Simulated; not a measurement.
# C₄H₁₀Cl₂InN: one molecule under many settings, part 2 of 2

Gaussian basis; the settings change from run to run. Earlier steps stand in the parts before.

## 8. wB97X/ANO-RCC-VTZP

This run has charge +1, multiplicity 2, high accuracy, the search for lower states set to full.

File in.yaml:

```yaml
crystal:
  periodic: [false, false, false]
  atoms:
    - {symbol: C, position_ang: [0.674993, 1.412978, 0.022709]}
    - {symbol: C, position_ang: [0.126243, 0.045127, 0.428602]}
    - {symbol: C, position_ang: [1.122609, -1.042729, 0.051760]}
    - {symbol: C, position_ang: [-0.119480, 0.017848, 1.935148]}
    - {symbol: N, position_ang: [-1.152836, -0.246718, -0.222177]}
    - {symbol: In, position_ang: [-1.409272, -0.456996, -2.196230]}
    - {symbol: Cl, position_ang: [0.210861, -0.992862, -3.756310]}
    - {symbol: Cl, position_ang: [-3.570436, -0.370525, -3.025246]}
    - {symbol: H, position_ang: [-0.047874, 2.200831, 0.249796]}
    - {symbol: H, position_ang: [1.606605, 1.644220, 0.546169]}
    - {symbol: H, position_ang: [0.882945, 1.437791, -1.052069]}
    - {symbol: H, position_ang: [0.745748, -2.023767, 0.348122]}
    - {symbol: H, position_ang: [2.081880, -0.874949, 0.545732]}
    - {symbol: H, position_ang: [1.309556, -1.055532, -1.026458]}
    - {symbol: H, position_ang: [0.808472, 0.200410, 2.481624]}
    - {symbol: H, position_ang: [-0.518182, -0.951841, 2.238905]}
    - {symbol: H, position_ang: [-0.835852, 0.791875, 2.226501]}
    - {symbol: H, position_ang: [-1.915981, 0.264861, 0.203421]}
basis:
  gaussian: {orbitals: ANO-RCC-VTZP}
total_charge: 1
magnetization: {spin_polarized: true, initial_magnetization: 1}
hamiltonian: {xc: {name: wB97X}}
accuracy: high
scf: {lower_state_search: full}
output: {forces: true}
```

The run is started by

```
> dft run in.yaml --threads 5 --pin off --events-out ev --progress --plain --max-ram 66560MiB --backend cuda --devices 0, --max-vram 37GiB
```

Output, shortened:

```text
Functional definition: wB97X
  name "wB97X"
  cite "Chai & Head-Gordon, J. Chem. Phys. 128, 084106 (2008) doi:10.1063/1.2834918"
  cite "Becke, J. Chem. Phys. 107, 8554 (1997) doi:10.1063/1.475007"
[...]
  # The coefficients of nought are those of the uniform gas.
[...]
      + exact_x_lr(omega)
[...]
      + integral(e_c_pw_opposite_spin*poly(b97_u_opposite, 1, cos1, cos2, cos3, cos4))
8029 factors; integrals over basis functions are off by at most 5.0e-9 eV
1036 factors; integrals over basis functions are off by at most 1.8e-9 eV
[...]
mean field -190956.89626502 eV, -7017.5365025064 hartree, gradient 3.1e-8 eV, S^2 0.756118; 5 other end points of the search recorded, 0 dependent functions left out
[...]
reference -190956.89625562 eV, -7017.5365021608 hartree; 62, 61 occupied and 364, 365 virtual orbitals, 8029 factors
Total energy: -190956.89625562 eV, -7017.5365021608 hartree
[...]
Atom 8 at    -0.047874     2.200831     0.249796 Å, force     0.123045     0.039791     0.017051 eV/Å
Atom 9 at     1.606605     1.644220     0.546169 Å, force    -0.185585    -0.381872     0.079918 eV/Å
Atom 10 at     0.882945     1.437791    -1.052069 Å, force     0.083038     0.067516     0.052746 eV/Å
Atom 11 at     0.745748    -2.023767     0.348122 Å, force     0.104607     0.039362     0.023274 eV/Å
Atom 12 at     2.081880    -0.874949     0.545732 Å, force    -0.176568     0.036685    -0.011906 eV/Å
Atom 13 at     1.309556    -1.055532    -1.026458 Å, force     0.071607    -0.027018     0.039295 eV/Å
Atom 14 at     0.808472     0.200410     2.481624 Å, force    -0.079341    -0.045540    -0.164483 eV/Å
Atom 15 at    -0.518182    -0.951841     2.238905 Å, force     0.084080     0.057538     0.048477 eV/Å
Atom 16 at    -0.835852     0.791875     2.226501 Å, force     0.061475    -0.028210     0.045789 eV/Å
Atom 17 at    -1.915981     0.264861     0.203421 Å, force    -0.366639    -0.095194     0.617788 eV/Å
Dipole moment:     0.486615     0.441486     1.601353 e Å
```

Wall time 5.6 min (1 × H100 (card shared with other runs) with 5 threads of AMD EPYC 7R13, shared host); peak host memory 3.5 GiB.

Largest force 3.778 eV/Å, ⟨S²⟩ 0.756.

## 9. B97/def2-TZVPP

Set apart from the defaults: charge -1, multiplicity 2, a point charge of 0.50 e beside it.

in.yaml, as its differences from that of step 8:

```diff
@@ -22,8 +22,6 @@
 basis:
-  gaussian: {orbitals: ANO-RCC-VTZP}
-total_charge: 1
+  gaussian: {orbitals: def2-TZVPP, point_charges: [{charge: 0.50, position_ang: [5.349, -0.048, 0.032]}]}
+total_charge: -1
 magnetization: {spin_polarized: true, initial_magnetization: 1}
-hamiltonian: {xc: {name: wB97X}}
-accuracy: high
-scf: {lower_state_search: full}
+hamiltonian: {xc: {name: B97}}
 output: {forces: true}
```

The command is unchanged.

Output, shortened:

```text
Functional definition: B97
  name "B97"
  cite "Becke, J. Chem. Phys. 107, 8554 (1997) doi:10.1063/1.475007"
[...]
      + integral(e_c_pw_opposite_spin*poly(b97_u_opposite, cos0, cos1, cos2))
2556 factors; their error is unknown
[...]
mean field -36023.41420226 eV, -1323.8360543858 hartree, gradient 5.3e-5 eV, S^2 0.751853; 3 other end points of the search recorded, 0 dependent functions left out
[...]
reference -36023.41424917 eV, -1323.8360561098 hartree; 49, 48 occupied and 380, 381 virtual orbitals, 2556 factors
Total energy: -36023.41424917 eV, -1323.8360561098 hartree
Atom 0 at     0.674993     1.412978     0.022709 Å, force     0.212395     0.339028    -0.204844 eV/Å
Atom 1 at     0.126243     0.045127     0.428602 Å, force    -0.908021    -0.116945     0.067929 eV/Å
Atom 2 at     1.122609    -1.042729     0.051760 Å, force     0.193319    -0.249813    -0.225101 eV/Å
[...]
Atom 8 at    -0.047874     2.200831     0.249796 Å, force    -0.002440     0.010802    -0.031500 eV/Å
Atom 9 at     1.606605     1.644220     0.546169 Å, force     0.250683     0.102029     0.196378 eV/Å
Atom 10 at     0.882945     1.437791    -1.052069 Å, force    -0.105785     0.028995     0.010580 eV/Å
Atom 11 at     0.745748    -2.023767     0.348122 Å, force     0.001597    -0.035105    -0.008877 eV/Å
Atom 12 at     2.081880    -0.874949     0.545732 Å, force     0.274675     0.038892     0.218383 eV/Å
Atom 13 at     1.309556    -1.055532    -1.026458 Å, force    -0.069676    -0.037509     0.005902 eV/Å
Atom 14 at     0.808472     0.200410     2.481624 Å, force     0.221869     0.052360     0.250472 eV/Å
Atom 15 at    -0.518182    -0.951841     2.238905 Å, force    -0.034088    -0.023503    -0.006066 eV/Å
Atom 16 at    -0.835852     0.791875     2.226501 Å, force    -0.018731    -0.002753    -0.010071 eV/Å
Atom 17 at    -1.915981     0.264861     0.203421 Å, force    -0.098706     0.134135     0.174644 eV/Å
Dipole moment:     0.113313     0.114847     0.845103 e Å
```

It took 23 s on 1 × H100 (card shared with other runs) with 5 threads of AMD EPYC 7R13, shared host; peak host memory 1.3 GiB.

Largest force 2.864 eV/Å, ⟨S²⟩ 0.752.

## 10. wPBEh/def2-mTZVPP

in.yaml, as its differences from that of step 9:

```diff
@@ -22,6 +22,4 @@
 basis:
-  gaussian: {orbitals: def2-TZVPP, point_charges: [{charge: 0.50, position_ang: [5.349, -0.048, 0.032]}]}
-total_charge: -1
-magnetization: {spin_polarized: true, initial_magnetization: 1}
-hamiltonian: {xc: {name: B97}}
+  gaussian: {orbitals: def2-mTZVPP}
+hamiltonian: {xc: {name: wPBEh}}
 output: {forces: true}
```

The run is started by

```
> dft run in.yaml --threads 5 --pin off --events-out ev --progress --plain --max-ram 66560MiB --backend cpu
```

Output, shortened:

```text
Functional definition: wPBEh
  name "wPBEh"
  cite "Heyd, Scuseria & Ernzerhof, J. Chem. Phys. 118, 8207 (2003) doi:10.1063/1.1564060"
  cite "Krukau, Vydrov, Izmaylov & Scuseria, J. Chem. Phys. 125, 224106 (2006) doi:10.1063/1.2404663"
  cite "Heyd & Scuseria, J. Chem. Phys. 120, 7274 (2004) doi:10.1063/1.1668634"
  cite "Ernzerhof & Perdew, J. Chem. Phys. 109, 3313 (1998) doi:10.1063/1.476928"
  cite "Perdew, Burke & Ernzerhof, Phys. Rev. Lett. 77, 3865 (1996) doi:10.1103/PhysRevLett.77.3865"
  parent pbe
[...]
2316 factors; integrals over basis functions are off by at most 1.2e-3 eV
144 factors; integrals over basis functions are off by at most 3.0e-7 eV
[...]
mean field -36012.43124964 eV, -1323.4324383215 hartree, gradient 5.3e-5 eV, S^2 0.000000; 0 other end points of the search recorded, 0 dependent functions left out
[...]
Atom 8 at    -0.047874     2.200831     0.249796 Å, force    -0.008138     0.017305     0.001838 eV/Å
Atom 9 at     1.606605     1.644220     0.546169 Å, force     0.019846     0.008537     0.009049 eV/Å
Atom 10 at     0.882945     1.437791    -1.052069 Å, force     0.004349     0.005648    -0.015446 eV/Å
Atom 11 at     0.745748    -2.023767     0.348122 Å, force    -0.001077    -0.022241     0.005435 eV/Å
Atom 12 at     2.081880    -0.874949     0.545732 Å, force     0.022824    -0.002600     0.006685 eV/Å
Atom 13 at     1.309556    -1.055532    -1.026458 Å, force     0.011925    -0.002501    -0.020669 eV/Å
Atom 14 at     0.808472     0.200410     2.481624 Å, force     0.014701     0.003632     0.013356 eV/Å
Atom 15 at    -0.518182    -0.951841     2.238905 Å, force    -0.006344    -0.016095     0.014795 eV/Å
Atom 16 at    -0.835852     0.791875     2.226501 Å, force    -0.007963     0.010114     0.013954 eV/Å
Atom 17 at    -1.915981     0.264861     0.203421 Å, force    -0.021348     0.021437    -0.008221 eV/Å
Dipole moment:     0.273246     0.244368     0.705733 e Å
```

Wall time 12 s (5 threads of AMD EPYC 7R13, shared host); peak memory 1 GiB.

Largest force 0.280 eV/Å, dipole 3.82 D.

## 11. The runs in one table

```
               level  charge  multiplicity               geometry  functions  energy (eV)     time
r2SCANh/ANO-RCC-VTZP       0             1                relaxed        426  -190955.937     14 s
CAM-B3LYP/def2-TZVPD       0             1                 scaled        423   -36022.879     33 s
wB97X-V/x2c-TZVPPall       1             2                 shaken        439  -190916.271     64 s
    B97M-V/def2-SVPD       0             1                 shaken        266   -36004.901     19 s
    BHLYP/def2-mTZVP       0             1                relaxed        205   -36090.986    8.5 s
   B97M-V/def2-TZVPD       0             1                relaxed        423   -36020.409     36 s
  wB97X/ANO-RCC-VTZP       1             2                relaxed        426  -190956.896  5.6 min
      B97/def2-TZVPP      -1             2  relaxed, point charge        429   -36023.414     23 s
   wPBEh/def2-mTZVPP       0             1                relaxed        240   -36012.431     12 s
```

## 12. Summary of results

What follows sums up all 2 parts.

| quantity | value |
| --- | --- |
| runs | 9 |
| quickest | BHLYP/def2-mTZVP, 8.5 s |
| slowest | wB97X/ANO-RCC-VTZP, 5.6 min |
| spread of total energies, same state and geometry | 154943.5 eV |
| dipole, same state and geometry | 3.79 to 3.82 D |

**Reading.** Run time spans a factor of 39, from BHLYP/def2-mTZVP to wB97X/ANO-RCC-VTZP. The jobs differ in tasks and options as well as level. The totals spread over 154944 eV; they can't be compared across methods or bases. Some of these runs are scalar-relativistic and others not, which shifts the totals of all-electron atoms past neon by several eV an atom and more; core potentials, where a basis has them, take the core out of the total altogether. At the PBE0-D4/def2-TZVP geometry and in the same state, the sound runs without point charges leave forces up to 0.34 eV/Å (BHLYP/def2-mTZVP), against 6.9 eV/Å where the atoms were moved.
